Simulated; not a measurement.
# SrAlGeH: a jump into a vacancy on the Al sites

This session takes SrAlGeH and sets out to estimate the barrier for vacancy migration on the Al sites.

Method: DFT PBE, scalar-relativistic, plane waves, PAW.

2 further runs of the same task are left out: 1 that didn't finish, 1 set aside as unsound or not needed.

### 1 Starting point

Symmetry: P31m, No. 157, trigonal system. Conventional cell: a = 7.396 Å, b = 7.396 Å, c = 9.947 Å, α = 90.00°, β = 90.00°, γ = 120.00°. Sr (site symmetry m) has 3 H at 2.52 Å as nearest neighbours. Around Al (site symmetry 3m) lie 1 H at 1.75 Å. Around Al (site symmetry 3) lie 1 H at 1.75 Å. Around Ge (site symmetry m) lie 2 Al at 2.52 Å. Around Ge (site symmetry m) lie 3 Al at 2.52 Å. H (site symmetry 3) has 1 Al at 1.75 Å and 3 Sr at 2.52 Å as nearest neighbours. Only part of the 11 independent sites is listed.

Coordinates:

```
Sr Al Ge H
1.0
     6.40517   -3.69802    0.00000
     0.00000    7.39605    0.00000
     0.00000    0.00000    9.94685
Sr Al Ge H
6 5 6 6
Cartesian
  0.0000 2.4653 0.0108
  0.0000 2.4653 4.9842
  4.2701 2.4653 0.0108
  4.2701 2.4653 4.9842
  2.1351 6.1634 0.0108
  2.1351 6.1634 4.9842
  2.1351 3.6980 7.2527
  0.0000 0.0000 2.2793
  0.0000 0.0000 7.2527
  4.2701 0.0000 2.2793
  4.2701 0.0000 7.2527
  2.1351 1.2327 2.7953
  2.1351 1.2327 7.7687
  0.0000 4.9307 2.7953
  0.0000 4.9307 7.7687
  4.2701 4.9307 2.7953
  4.2701 4.9307 7.7687
  0.0000 0.0000 0.5306
  0.0000 0.0000 5.5041
  4.2701 0.0000 0.5306
  4.2701 0.0000 5.5041
  2.1351 3.6980 0.5306
  2.1351 3.6980 5.5041
```

It goes back to an entry of the Materials Project, which need not be the stable form.

It is built from the cell relaxed beforehand with the same method (19.63 Å³/atom).

### 2 The vacancy and the jump

The supercell lacks one Al atom, at fractional position (0.333, 0.667, 0.229), and holds 23 atoms. Atom 10 (Al), 4.27 Å away, is to jump into the empty site. The cell is fixed.

### 3 Relaxing around the vacancy

input.yaml

```yaml
crystal:
  lattice:
    - [6.4051656768, -3.6980241277, 0.0]
    - [0.0, 7.3960482554, 0.0]
    - [0.0, 0.0, 9.9468484961]
  atoms:
    - { symbol: Sr, position: [0.0, 0.3333333333, 0.0010832023] }
    - { symbol: Sr, position: [0.0, 0.3333333333, 0.5010832023] }
    - { symbol: Sr, position: [0.6666666667, 0.6666666667, 0.0010832023] }
    - { symbol: Sr, position: [0.6666666667, 0.6666666667, 0.5010832023] }
    - { symbol: Sr, position: [0.3333333333, 1.0, 0.0010832023] }
    - { symbol: Sr, position: [0.3333333333, 1.0, 0.5010832023] }
    - { symbol: Al, position: [0.3333333333, 0.6666666667, 0.7291434104] }
    - { symbol: Al, position: [0.0, 0.0, 0.2291434104] }
    - { symbol: Al, position: [0.0, 0.0, 0.7291434104] }
    - { symbol: Al, position: [0.6666666667, 0.3333333333, 0.2291434104] }
    - { symbol: Al, position: [0.6666666667, 0.3333333333, 0.7291434104] }
    - { symbol: Ge, position: [0.3333333333, 0.3333333333, 0.2810257108] }
    - { symbol: Ge, position: [0.3333333333, 0.3333333333, 0.7810257108] }
    - { symbol: Ge, position: [0.0, 0.6666666667, 0.2810257108] }
    - { symbol: Ge, position: [0.0, 0.6666666667, 0.7810257108] }
    - { symbol: Ge, position: [0.6666666667, 1.0, 0.2810257108] }
    - { symbol: Ge, position: [0.6666666667, 1.0, 0.7810257108] }
    - { symbol: H, position: [0.0, 0.0, 0.0533466765] }
    - { symbol: H, position: [0.0, 0.0, 0.5533466765] }
    - { symbol: H, position: [0.6666666667, 0.3333333333, 0.0533466765] }
    - { symbol: H, position: [0.6666666667, 0.3333333333, 0.5533466765] }
    - { symbol: H, position: [0.3333333333, 0.6666666667, 0.0533466765] }
    - { symbol: H, position: [0.3333333333, 0.6666666667, 0.5533466765] }
basis:
  ecutwfc: 420
kpoints:
  mp_grid: { grid: [6, 6, 2] }
hamiltonian:
  xc: pbe
scf:
  occupations: { method: gaussian, width: 0.05 }
output:
  forces: true
  stress: true
  eigenvalues: true
  write_density: true
  write_potential: true
  elf: true
  volumetric_format: npy
relax:
  adjacent_minimum: "off"
  f_tol: 0.02
  max_steps: 50
```

Launch:

```sh
> dft run input.yaml --threads 4 --pin off --max-ram 9216MiB --backend cpu --events-out ev --progress --plain --runs-dir out
```

The program printed:

```text
Warning: output.stress: scf.convergence.dr2_threshold = 1e-7 eV (the SCF's general default) is looser than the 2.3e-9 eV advised for a printed stress (1e-10 eV for each atom of the cell: 23). What an SCF threshold leaves in a stress goes as its square root, and in the free energy as the threshold itself, and one threshold admits the most on a small cell: of the crystals measured, under no hybrid functional and no lock of the moments, on runs that ended without the residual-converged pass, on stresses that held no estimate of that error, the worst erred by over 100 MPa in a component at 1e-7 eV an atom and by under 5 at 1e-10. Every solve of this run answers to scf.convergence.dr2_threshold, and the tensor of one is reported: a single SCF on the reported geometry and on this run's grids (its basis.xc_grid and basis.ecutrho_ratio typed), with scf.convergence.dr2_threshold at 2.3e-9 eV or tighter, prints it and tightens no other solve. Else set scf.convergence.dr2_threshold to 2.3e-9 eV or tighter. The threshold is an SCF's pass mark: one that does not reach it within its budget of iterations ends unconverged, or closes short of it on a stop that the run arms, and scf.convergence.dr2_threshold's page says what that costs each kind of run
Warning: RAYON_NUM_THREADS=4 ignored (pool sized by the plan → 4); use --threads N
Engine: dft, x86_64-unknown-linux-gnu
Pseudopotentials: kind: paw
Pseudopotential: Sr, paw, valence charge 10, recommended cutoff 420 eV (normal), Sr.paw
Pseudopotential: Al, paw, valence charge 3, recommended cutoff 420 eV (normal), Al.paw
Pseudopotential: Ge, paw, valence charge 14, recommended cutoff 420 eV (normal), Ge.paw
Pseudopotential: H, paw, valence charge 1, recommended cutoff 420 eV (normal), H.paw
Functional definition: PBE
  parameter kappa = 0.804
  parameter beta = 0.06672455060314922
  exchange = pbe_x(kappa = kappa, mu = beta*pi^2/3)
  correlation = pbe_c(beta = beta)
Crystal: 23 atoms, lattice volume = 471.211 Å³
Basis set: ecut = 420 eV, 9261 PW (Γ), exchange–correlation on 100×100×144 points (8 copies of the dense FFT grid, shifted against one another)
Bands: 106, of which v1, the nominal top of the filled ones, is band 83 counted from 1 (82 counted from 0)
Symmetry: 6 space group operations
Space group: P31m (ITA 157), of the structure as read, at distance tolerance 7.8e-5 Å
k-points: 14 of 72 (time reversal used)
Non-local potential: Sr, projectors of the file, l = 0: 3, l = 1: 2, l = 2: 2
Non-local potential: Al, projectors of the file, l = 0: 2, l = 1: 2, l = 2: 1
Non-local potential: Ge, projectors of the file, l = 0: 2, l = 1: 2, l = 2: 3, l = 3: 1
Non-local potential: H, projectors of the file, l = 0: 2, l = 1: 1
PAW form: soft (Blöchl's): semilocal exchange-correlation on the pseudo side does not see the compensation charge
PAW one-centre angular grid: Sr, 110 points (default); XC on 64 Gauss nodes
PAW one-centre angular grid: Al, 110 points (default); XC on 64 Gauss nodes
PAW one-centre angular grid: Ge, 590 points (default); XC on 64 Gauss nodes
PAW one-centre angular grid: H, 110 points (default); XC on 64 Gauss nodes
Initial density: superposition of atomic densities (neutral atoms: chi_scale 0, normalization atom), corrected by the library's trained network
Initial wavefunctions: pseudopotential atomic-orbital guess
Functional: x = pbe(κ = 0.804, μ = 0.2195149727645171), c = pbe(β = 0.06672455060314922)
SCF iter   1: F=—  HF=-49827.137858 eV  |F-HF|=—  |Δ(HF+E_count)|=         —  Δρ=3.55e-3  dr2=3.30e-1  ethr=1.77e-3  ⟨swp⟩=9.4  Hψ=7463  notcnv=0  defer=126
preconditioner: auto → Kerker (q_TF=auto, 2.291 Å⁻¹)  [metal: Δε(μ)=0.043 eV  Ē_g=6.801 eV  σ=0.050 eV  W_gap=0.46  n_scr=96 (ndim 8)  ℏωp=12.9 eV  f_vac=0.000  D(μ)=10.89/eV (n_scr^D=60)]
SCF iter   2: F=—  HF=-49827.111945 eV  |F-HF|=—  |Δ(HF+E_count)|=   2.59e-2  Δρ=2.29e-3  dr2=1.84e-1  ethr=2.00e-4  ⟨swp⟩=1.4  Hψ=1714  notcnv=0  defer=181
SCF iter   3: F=—  HF=-49827.088249 eV  |F-HF|=—  |Δ(HF+E_count)|=   2.37e-2  Δρ=1.19e-3  dr2=1.76e-2  ethr=1.12e-4  ⟨swp⟩=2.4  Hψ=1706  notcnv=0  defer=181
SCF iter   4: F=—  HF=-49827.083048 eV  |F-HF|=—  |Δ(HF+E_count)|=   5.20e-3  Δρ=5.63e-4  dr2=8.03e-3  ethr=1.07e-5  ⟨swp⟩=2.0  Hψ=2096  notcnv=0  defer=181
SCF iter   5: F=—  HF=-49827.081675 eV  |F-HF|=—  |Δ(HF+E_count)|=   1.37e-3  Δρ=2.53e-4  dr2=2.31e-3  ethr=4.87e-6  ⟨swp⟩=1.9  Hψ=1527  notcnv=0  defer=208
SCF iter   6: F=—  HF=-49827.081316 eV  |F-HF|=—  |Δ(HF+E_count)|=   3.59e-4  Δρ=9.26e-5  dr2=1.52e-4  ethr=1.40e-6  ⟨swp⟩=2.9  Hψ=2118  notcnv=0  defer=231
SCF iter   7: F=—  HF=-49827.081307 eV  |F-HF|=—  |Δ(HF+E_count)|=   9.06e-6  Δρ=3.72e-5  dr2=2.29e-5  ethr=9.21e-8  ⟨swp⟩=2.1  Hψ=2157  notcnv=0  defer=231
SCF iter   8: F=-49827.081297 eV  HF=-49827.081307 eV  |F-HF|=9.79e-6  |Δ(HF+E_count)|=   8.94e-8  Δρ=2.58e-5  dr2=4.84e-6  ethr=6.06e-9  ⟨swp⟩=22.1  Hψ=16954  notcnv=0
SCF 1 converged in 8 iterations: F = -49827.081297 eV  dr2 = 4.84e-6
relax step   1: F+E_penalty+E_count = -49827.08129743 eV  Δ(F+E_penalty+E_count) = +0.000e0 eV  max|allowed force component| = 3.718e-1 eV/Å  Δτ_max = 0.0000 Å  (8 SCF iters, dr2 threshold 1.00e-5 eV, accepted)
[... from here on, the SCF cycles and remarks between the steps are left out ...]
relax step   2: F+E_penalty+E_count = -49827.13853726 eV  Δ(F+E_penalty+E_count) = -5.724e-2 eV  max|allowed force component| = 3.627e-1 eV/Å  Δτ_max = 0.1950 Å  (7 SCF iters, dr2 threshold 8.64e-6 eV, accepted)
relax step   3: F+E_penalty+E_count = -49827.26958469 eV  Δ(F+E_penalty+E_count) = -1.310e-1 eV  max|allowed force component| = 1.980e-1 eV/Å  Δτ_max = 0.0885 Å  (6 SCF iters, dr2 threshold 8.22e-6 eV, accepted)
relax step   4: F+E_penalty+E_count = -49827.32054642 eV  Δ(F+E_penalty+E_count) = -5.096e-2 eV  max|allowed force component| = 1.977e-1 eV/Å  Δτ_max = 0.1500 Å  (7 SCF iters, dr2 threshold 1.17e-5 eV, accepted)
relax step   5: F+E_penalty+E_count = -49827.36265836 eV  Δ(F+E_penalty+E_count) = -4.211e-2 eV  max|allowed force component| = 1.805e-1 eV/Å  Δτ_max = 0.1955 Å  (6 SCF iters, dr2 threshold 1.17e-5 eV, accepted)
relax step   6: F+E_penalty+E_count = -49827.40801287 eV  Δ(F+E_penalty+E_count) = -4.535e-2 eV  max|allowed force component| = 1.694e-1 eV/Å  Δτ_max = 0.1901 Å  (6 SCF iters, dr2 threshold 2.71e-5 eV, accepted)
relax step   7: F+E_penalty+E_count = -49827.44745163 eV  Δ(F+E_penalty+E_count) = -3.944e-2 eV  max|allowed force component| = 1.137e-1 eV/Å  Δτ_max = 0.1905 Å  (6 SCF iters, dr2 threshold 2.39e-5 eV, accepted)
relax step   8: F+E_penalty+E_count = -49827.45587544 eV  Δ(F+E_penalty+E_count) = -8.424e-3 eV  max|allowed force component| = 4.944e-2 eV/Å  Δτ_max = 0.0486 Å  (6 SCF iters, dr2 threshold 5.83e-6 eV, accepted)
relax step   9: F+E_penalty+E_count = -49827.45715121 eV  Δ(F+E_penalty+E_count) = -1.276e-3 eV  max|allowed force component| = 1.098e-2 eV/Å  Δτ_max = 0.0106 Å  (6 SCF iters, dr2 threshold 4.62e-7 eV, accepted)
relax step  10: F+E_penalty+E_count = -49827.45715133 eV  Δ(F+E_penalty+E_count) = -1.201e-7 eV  max|allowed force component| = 1.090e-2 eV/Å  Δτ_max = 0.0000 Å  (3 SCF iters, accepted)
SCF converged after 3 iterations
Free energy (F): -49827.457151 eV
Harris-Foulkes:  -49827.457151 eV  (|F-HF|=5.58e-8)
Internal energy: -49827.449649 eV  (E = F + TS)
E sigma→0 (E₀):  -49827.453400 eV
Entropy (-TS):   -0.007502 eV (-0.326 meV/atom)
Fermi energy:    6.813666 eV
--- Per-component energies (eV) ---
  E_band       = -1513.716935
  E_kinetic    = 2330.744818
  E_local      = -20002.484190  (includes V_loc(G=0)·N_el)
  E_nonlocal   = 3775.418225
  E_hartree    = 8046.667481
  E_xc         = -1745.088346
  E_vxc        = -1573.389939  (∫ρ·V_xc dr)
  E_paw        = -30622.981047  (= ΣΔE_a)
  E_vpaw       = -2137.342591  (= ΣTr[D̂ρ^β])
  E_aug_tail   = -0.005354  (compensation charges beyond the density's cutoff)
  E_ewald      = -11609.721237
  E_smearing   = -0.007502  (= −TS)
  E_closure    = 0.000000  (closes the sum)
  Σ components = -49827.457151   (vs F -49827.457151, Δ=0.00e0)
--- Forces (eV/Å), atoms counted from 1 ---
  atom   1  Sr     0.00477994     0.00275970    -0.00514303
  atom   2  Sr    -0.00427239    -0.00246667    -0.00235350
  atom   3  Sr    -0.00477994     0.00275970    -0.00514303
  atom   4  Sr     0.00427239    -0.00246667    -0.00235350
  atom   5  Sr     0.00000000    -0.00551940    -0.00514303
  atom   6  Sr    -0.00000000     0.00493333    -0.00235350
  atom   7  Al    -0.00000000    -0.00000000    -0.00476163
  atom   8  Al     0.00000000     0.00000000     0.00156925
  atom   9  Al    -0.00000000    -0.00000000     0.00138236
  atom  10  Al     0.00000000     0.00000000     0.00156925
  atom  11  Al    -0.00000000    -0.00000000     0.00138236
  atom  12  Ge     0.00000000    -0.00074392     0.00221091
  atom  13  Ge     0.00000000     0.00115696    -0.00266045
  atom  14  Ge    -0.00064425     0.00037196     0.00221091
  atom  15  Ge     0.00100195    -0.00057848    -0.00266045
  atom  16  Ge     0.00064425     0.00037196     0.00221091
  atom  17  Ge    -0.00100195    -0.00057848    -0.00266045
  atom  18  H      0.00000000     0.00000000     0.00275535
  atom  19  H      0.00000000    -0.00000000     0.00239979
  atom  20  H      0.00000000     0.00000000     0.00275535
  atom  21  H      0.00000000    -0.00000000     0.00239979
  atom  22  H      0.00000000    -0.00000000     0.00147579
  atom  23  H      0.00000000    -0.00000000     0.01090011
  max |Σ_I F_I| component: 1.04e-5 eV/Å
--- Stress (GPa, compression-positive) ---
       -0.720029       0.000000      -0.000000
       -0.000000      -0.720029      -0.000000
       -0.000000      -0.000000      -0.583515
  P = ⅓ Tr σ = -0.6745 GPa (-6.745 kbar)
--- Band table (eV; the first three rows and the last of 14) ---
  k-point 0: bands = ["-28.0941", "-28.0812", "-28.0812", "-28.0321", "-28.0192", "-28.0192", "-16.7510", "-16.7510", "-16.7499", "-16.7480", "-16.7479", "-16.7479", "-16.6869", "-16.6858", "-16.6858", "-16.6506", "-16.6502", "-16.6502", "-16.6356", "-16.6340", "-16.6340", "-16.4674", "-16.4673", "-16.4673", "-16.4634", "-16.4633", "-16.4633", "-16.4412", "-16.4387", "-16.4387", "-16.4386", "-16.4380", "-16.4380", "-16.4371", "-16.4363", "-16.4363", "-10.2248", "-10.2059", "-10.1835", "-10.1700", "-10.1679", "-10.1679", "-10.1610", "-10.1610", "-10.1374", "-10.1167", "-10.1164", "-10.1164", "-10.0955", "-10.0955", "-10.0354", "-10.0354", "-9.9754", "-9.9754", "-2.6319", "-1.8203", "-0.7999", "-0.7999", "-0.4203", "-0.4203", "0.7157", "0.7944", "1.1259", "1.2868", "2.4053", "2.8034", "3.2862", "3.6453", "3.6453", "4.3156", "4.5345", "4.6183", "4.6183", "5.6090", "5.9721", "5.9721", "6.1242", "6.4383", "6.4383", "6.6843", "6.6843", "7.1218", "7.6635", "7.6635", "8.2870", "8.4044", "8.9599", "9.2141", "9.2141", "9.4787", "9.6191", "9.6191", "9.9426", "9.9426", "10.0258", "10.0258", "10.5301", "10.5301", "10.9026", "11.1898", "11.1898", "11.3085", "11.3085", "11.6423", "11.6423", "11.8669"]
[... 3 lines left out ...]
--- Relaxed structure (10 steps of the walk, 10 accepted, 0 SCFs on fresh bases) ---
  F+E_penalty+E_count = -49827.45715133 eV   max|allowed force component| = 1.090e-2 eV/Å
  atoms:
    - { symbol: Sr, position: [0.007618653694938206, 0.3409519870282715, 0.004507035237109617] }
    - { symbol: Sr, position: [0.009809331450794436, 0.3431426647841277, 0.510675829799127] }
    - { symbol: Sr, position: [0.6590480129717282, 0.6666666666666665, 0.004507035237109616] }
    - { symbol: Sr, position: [0.656857335215872, 0.6666666666666665, 0.510675829799127] }
    - { symbol: Sr, position: [0.33333333333333326, 0.9923813463050617, 0.004507035237109618] }
    - { symbol: Sr, position: [0.33333333333333326, 0.9901906685492055, 0.510675829799127] }
    - { symbol: Al, position: [0.33333333333333326, 0.6666666666666665, 0.7599787758897899] }
    - { symbol: Al, position: [-3.66796834515843e-17, 7.660301253575798e-18, 0.22779832013776544] }
    - { symbol: Al, position: [-3.4946431943963466e-17, 8.526927007386217e-18, 0.7338301276224618] }
    - { symbol: Al, position: [0.6666666666666665, 0.33333333333333326, 0.22779832013776544] }
    - { symbol: Al, position: [0.6666666666666665, 0.33333333333333326, 0.7338301276224618] }
    - { symbol: Ge, position: [0.33333333333333326, 0.3517685651760897, 0.2800975834661961] }
    - { symbol: Ge, position: [0.33333333333333326, 0.32686402560333194, 0.7803397703567246] }
    - { symbol: Ge, position: [0.018435231842756358, 0.6666666666666666, 0.2800975834661961] }
    - { symbol: Ge, position: [-0.006469307730001366, 0.6666666666666669, 0.7803397703567246] }
    - { symbol: Ge, position: [0.6482314348239103, 0.9815647681572435, 0.2800975834661961] }
    - { symbol: Ge, position: [0.6731359743966678, 1.0064693077300013, 0.7803397703567246] }
    - { symbol: H, position: [-3.704616323253574e-17, 7.477061363100081e-18, 0.05072621709715698] }
    - { symbol: H, position: [-3.507502873753715e-17, 8.462628610599373e-18, 0.55758587003731] }
    - { symbol: H, position: [0.6666666666666665, 0.33333333333333326, 0.05072621709715698] }
    - { symbol: H, position: [0.6666666666666665, 0.33333333333333326, 0.55758587003731] }
    - { symbol: H, position: [0.33333333333333326, 0.6666666666666665, -0.04426386222623324] }
    - { symbol: H, position: [0.33333333333333326, 0.6666666666666665, 0.5759939495695825] }
```

It took 100 s on 4 threads of Intel Xeon 6975P-C (Granite Rapids), shared host; peak memory 1.6 GiB.

Relaxation path:

```
step  energy from step 1 (eV/cell)  largest force component (eV/Å)
   1                        0.0000                          0.3718
   2                       -0.0572                          0.3627
   3                       -0.1883                          0.1980
   4                       -0.2392                          0.1977
   5                       -0.2814                          0.1805
   6                       -0.3267                          0.1694
   7                       -0.3662                          0.1137
   8                       -0.3746                          0.0494
   9                       -0.3759                          0.0110
  10                       -0.3759                          0.0109
```

Step 1 is the start.

Density in a lattice plane of the grid's cell (edges 7.40 and 9.95 Å, at 0.000 of the third edge), which holds Sr and Al and Ge and H.

Values in e/Å³, 12 rows by 8 columns:
```
 0.07  0.06  0.39  0.85  0.11  0.17  0.14  0.07
 0.14  0.12  0.05  0.05  0.17  2.23  0.87  0.20
 0.08  0.17  0.06  0.05  0.20  7.51  1.76  0.32
 0.21  0.14  0.06  0.06  0.10  0.25  0.22  0.19
 1.25  0.16  0.67  1.48  0.10  0.05  0.05  0.15
 0.32  0.10  2.01  2.33  0.23  0.05  0.04  0.08
 0.06  0.05  0.29  0.65  0.12  0.19  0.13  0.06
 0.14  0.11  0.05  0.05  0.20  2.81  0.61  0.16
 0.09  0.18  0.06  0.05  0.23 10.67  1.03  0.27
 0.17  0.15  0.06  0.05  0.11  0.27  0.21  0.19
 1.03  0.15  0.55  1.20  0.09  0.05  0.05  0.15
 0.41  0.11  2.09  2.27  0.23  0.04  0.04  0.09
```
Columns run along the first of these edges and rows up along the second, over one cell in 8 and 12 even steps from the bottom left corner. Atoms in the plane (fractional): Sr at (0.33, 0.00), Sr at (0.33, 0.51), Al at (1.00, 0.23), Al at (1.00, 0.73), Ge at (0.65, 0.28), Ge at (0.67, 0.78), H at (1.00, 0.05), H at (1.00, 0.56).

ELF in the same plane.

Values, 12 rows by 8 columns:
```
0.15 0.06 0.54 0.80 0.10 0.72 0.71 0.22
0.33 0.39 0.07 0.04 0.51 0.26 0.39 0.73
0.23 0.41 0.17 0.10 0.52 0.09 0.29 0.85
0.47 0.31 0.06 0.04 0.36 0.53 0.61 0.52
1.00 0.42 0.72 0.85 0.10 0.27 0.23 0.58
0.98 0.14 0.84 0.32 0.34 0.22 0.14 0.32
0.16 0.07 0.44 0.73 0.14 0.81 0.69 0.19
0.50 0.48 0.10 0.05 0.58 0.25 0.41 0.64
0.28 0.54 0.25 0.13 0.53 0.07 0.35 0.81
0.34 0.36 0.08 0.05 0.47 0.60 0.65 0.52
1.00 0.42 0.66 0.84 0.08 0.35 0.23 0.56
0.99 0.16 0.83 0.30 0.34 0.18 0.14 0.37
```
Columns run along the first of these edges and rows up along the second, over one cell in 8 and 12 even steps from the bottom left corner. Atoms in the plane (fractional): Sr at (0.33, 0.00), Sr at (0.33, 0.51), Al at (1.00, 0.23), Al at (1.00, 0.73), Ge at (0.65, 0.28), Ge at (0.67, 0.78), H at (1.00, 0.05), H at (1.00, 0.56).

Both are smooth fields of the valence electrons: close to the nuclei they are not physical.

Maxima of ELF outside the ion cores: 1.00 at H; 0.88 on the Al–Ge line, 1.0 Å from Al; 0.84 beside Ge, off the lines to its neighbours, 1.4 Å from Ge.

(Continued in part 2 of 4.)
